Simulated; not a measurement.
# C2H9NOSi: trial inputs and their diagnosis

3 inputs were typed for C2H9NOSi. Each is run as it stands; the log then has to tell whether the result can be used.

Computed with an electronic-structure code, Gaussian basis. Level: the settings change from run to run.

## 1. The relaxed structure

An earlier PBE0-D4 in a triple-zeta def2 set relaxation fixed the geometry.

14 atoms, charge 0, spin multiplicity 1.

Atoms are counted from 1 here; the program's logs count them from 0.

Bond lengths: C1–N2 1.450 Å, C1–H6 1.093 Å, C1–H7 1.092 Å, C1–H8 1.099 Å, N2–Si3 1.721 Å, N2–C4 1.432 Å, Si3–H9 1.486 Å, Si3–H10 1.494 Å, Si3–H11 1.487 Å, C4–O5 1.408 Å, C4–H12 1.098 Å, C4–H13 1.097 Å, O5–H14 0.962 Å. Angles: N2–C1–H6 110.3°, N2–C1–H7 110.3°, N2–C1–H8 112.2°, H6–C1–H7 107.9°, H6–C1–H8 108.1°, H7–C1–H8 108.0°, C1–N2–Si3 120.7°, C1–N2–C4 114.7°, Si3–N2–C4 121.9°, N2–Si3–H9 107.5°, N2–Si3–H10 114.9°, N2–Si3–H11 108.4°, H9–Si3–H10 108.0°, H9–Si3–H11 111.1°, H10–Si3–H11 107.1°, N2–C4–O5 112.9°, N2–C4–H12 108.5°, N2–C4–H13 111.7° and more.

## 2. Input 1

The input, in.yaml:

```yaml
crystal:
  periodic: [false, false, false]
  atoms:
    - {symbol: C, position_ang: [-1.367119, 0.520473, 0.399762]}
    - {symbol: N, position_ang: [-0.073240, -0.035936, 0.054860]}
    - {symbol: Si, position_ang: [0.199199, -1.734497, 0.119446]}
    - {symbol: C, position_ang: [0.769671, 0.836756, -0.705507]}
    - {symbol: O, position_ang: [1.209891, 1.952321, 0.032608]}
    - {symbol: H, position_ang: [-1.244809, 1.497182, 0.874050]}
    - {symbol: H, position_ang: [-1.883461, -0.132717, 1.106418]}
    - {symbol: H, position_ang: [-2.012630, 0.646678, -0.480496]}
    - {symbol: H, position_ang: [1.667137, -1.954349, 0.043138]}
    - {symbol: H, position_ang: [-0.441998, -2.515760, -0.981250]}
    - {symbol: H, position_ang: [-0.352826, -2.250941, 1.399896]}
    - {symbol: H, position_ang: [1.620087, 0.255809, -1.085842]}
    - {symbol: H, position_ang: [0.237722, 1.267603, -1.563157]}
    - {symbol: H, position_ang: [1.659574, 1.618178, 0.814976]}
basis:
  gaussian: {orbitals: aug-cc-pVTZ}
hamiltonian: {xc: {name: B2PLYP}, dispersion: rvv10}
accuracy: high
output: {forces: true}
```

Launch:

```sh
$ dft run in.yaml --threads 4 --pin off --events-out ev --progress --plain --max-ram 10444MiB
```

What it wrote:

```text
Error: invalid value for `hamiltonian.dispersion`: this functional's text states its nonlocal part
```

Run time: 0.05 s. Hardware: 4 threads of Intel Xeon 6975P-C, shared host.

Diagnosis: The program refused the input. The dispersion term doesn't go with the functional. Fix: leave the dispersion key out, or pick one that has parameters for this functional.

## 3. Input 2

The input, in.yaml:

```yaml
crystal:
  periodic: [false, false, false]
  atoms:
    - {symbol: C, position_ang: [-1.367119, 0.520473, 0.399762]}
    - {symbol: N, position_ang: [-0.073240, -0.035936, 0.054860]}
    - {symbol: Si, position_ang: [0.199199, -1.734497, 0.119446]}
    - {symbol: C, position_ang: [0.769671, 0.836756, -0.705507]}
    - {symbol: O, position_ang: [1.209891, 1.952321, 0.032608]}
    - {symbol: H, position_ang: [-1.244809, 1.497182, 0.874050]}
    - {symbol: H, position_ang: [-1.883461, -0.132717, 1.106418]}
    - {symbol: H, position_ang: [-2.012630, 0.646678, -0.480496]}
    - {symbol: H, position_ang: [1.667137, -1.954349, 0.043138]}
    - {symbol: H, position_ang: [-0.441998, -2.515760, -0.981250]}
    - {symbol: H, position_ang: [-0.352826, -2.250941, 1.399896]}
    - {symbol: H, position_ang: [1.620087, 0.255809, -1.085842]}
    - {symbol: H, position_ang: [0.237722, 1.267603, -1.563157]}
    - {symbol: H, position_ang: [1.659574, 1.618178, 0.814976]}
basis:
  gaussian: {orbitals: "6-31G*", fitting: {mean_field: cc-pVTZ-jkfit}, nuclear_model: gaussian}
hamiltonian: {xc: {name: TPSS}}
```

Launched as before.

What it wrote:

```text
Error: YAML parse error: error: line 20 column 19: hamiltonian.xc: no functional is named "TPSS"; the names, which are not case-sensitive, are SVWN5, SPW92, PBE, PBE0, PBEsol, revPBE, revPBE0, RPBE, rPW86-PBE, HSE06, wPBEh, LC-wPBE, HISS, HF, BLYP, B3LYP, B3LYP5, BHLYP, CAM-B3LYP, r2SCAN, r2SCANh, r2SCAN0, r2SCAN50, B97, wB97, wB97X, wB97X-V, B97M-V, wB97M-V, B2PLYP, B2GP-PLYP, PBE0-DH, PBE-QIDH
  --> <input>:20:19
   |
18 | basis:
19 |   gaussian: {orbitals: "6-31G*", fitting: {mean_field: cc-pVTZ-jkfit}, nuclear_mode…
20 | hamiltonian: {xc: {name: TPSS}}
   |                   ^ hamiltonian.xc: no functional is named "TPSS"; the names, which are not case-sensitive, are SVWN5, SPW92, PBE, PBE0, PBEsol, revPBE, revPBE0, RPBE, rPW86-PBE, HSE06, wPBEh, LC-wPBE, HISS, HF, BLYP, B3LYP, B3LYP5, BHLYP, CAM-B3LYP, r2SCAN, r2SCANh, r2SCAN0, r2SCAN50, B97, wB97, wB97X, wB97X-V, B97M-V, wB97M-V, B2PLYP, B2GP-PLYP, PBE0-DH, PBE-QIDH
```

Wall time 0.05 s (4 threads of Intel Xeon 6975P-C, shared host).

What is wrong: Refused before any calculation. The method's name isn't one that the program takes here. Fix: name a functional that the program knows.

## 4. Input 3

The input, in.yaml:

```yaml
crystal:
  periodic: [false, false, false]
  atoms:
    - {symbol: C, position_ang: [-2.707604, 1.227636, 0.829863]}
    - {symbol: N, position_ang: [0.250849, -0.669479, -0.105796]}
    - {symbol: Si, position_ang: [0.505563, -3.371926, 0.050669]}
    - {symbol: C, position_ang: [1.702802, 1.742845, -1.887268]}
    - {symbol: O, position_ang: [2.496111, 3.794162, -0.063945]}
    - {symbol: H, position_ang: [-2.079925, 2.808132, 1.854152]}
    - {symbol: H, position_ang: [-3.697438, -0.462378, 1.482625]}
    - {symbol: H, position_ang: [-3.983419, 1.514179, -0.804732]}
    - {symbol: H, position_ang: [3.084747, -3.457743, 0.099723]}
    - {symbol: H, position_ang: [-0.289777, -4.960621, -2.167041]}
    - {symbol: H, position_ang: [-0.738946, -4.613460, 2.146107]}
    - {symbol: H, position_ang: [2.902752, 0.411009, -2.099458]}
    - {symbol: H, position_ang: [0.234404, 2.787643, -2.618085]}
    - {symbol: H, position_ang: [3.024594, 3.248774, 1.611763]}
basis:
  gaussian: {orbitals: def2-SVP}
total_charge: 1
magnetization: {spin_polarized: true, initial_magnetization: 1}
hamiltonian: {xc: {name: r2SCAN}}
```

Same command.

What it wrote (excerpt; [...] marks lines left out):

```text
Functional definition: r2SCAN
  name "r2SCAN"
  cite "Furness, Kaplan, Ning, Perdew & Sun, J. Phys. Chem. Lett. 11, 8208 (2020) doi:10.1021/acs.jpclett.0c02405"
  cite "Furness, Kaplan, Ning, Perdew & Sun, J. Phys. Chem. Lett. 11, 9248 (2020) doi:10.1021/acs.jpclett.0c03077"
  parent r2scan
[...]
1349 factors; their error is unknown
[...]
mean field -13573.09340245 eV, -498.8019823671 hartree, gradient 1.5e-6 eV, S^2 6.254126; 12 other end points of the search recorded, 0 dependent functions left out
reference -13573.09342836 eV, -498.8019833189 hartree; 25, 24 occupied and 94, 95 virtual orbitals, 1349 factors
Total energy: -13573.09342836 eV, -498.8019833189 hartree
```

Run time: 24 s. Hardware: 4 threads of Intel Xeon 6975P-C, shared host.

What is wrong: It ended without an error, which proves nothing about the input. The coordinates are in bohr but typed as ångström. The shortest distance is 1.81 Å (C4–H12), against 0.96 Å in the relaxed molecule. It also asks for charge 1 and multiplicity 2, another species or state than the molecule above. Its energy is no property of the relaxed molecule. Fix: take the coordinates from the file in ångström, and set charge and spin to those of the species named.

## 5. Summary

```csv
input,level,ended,cause,time
1,B2PLYP/aug-cc-pVTZ,refused,the dispersion term doesn't go with the functional,0.05 s
2,TPSS/6-31G*,refused,the method's name isn't one that the program takes here,0.05 s
3,r2SCAN/def2-SVP,converged,the coordinates are in bohr but typed as ångström,24 s
```

In words: 2 refused, 1 converged. A refusal costs next to no computing time. The dangerous case is the input that converges on a wrong geometry, charge, spin, basis or grid: often only a look at the input shows it.
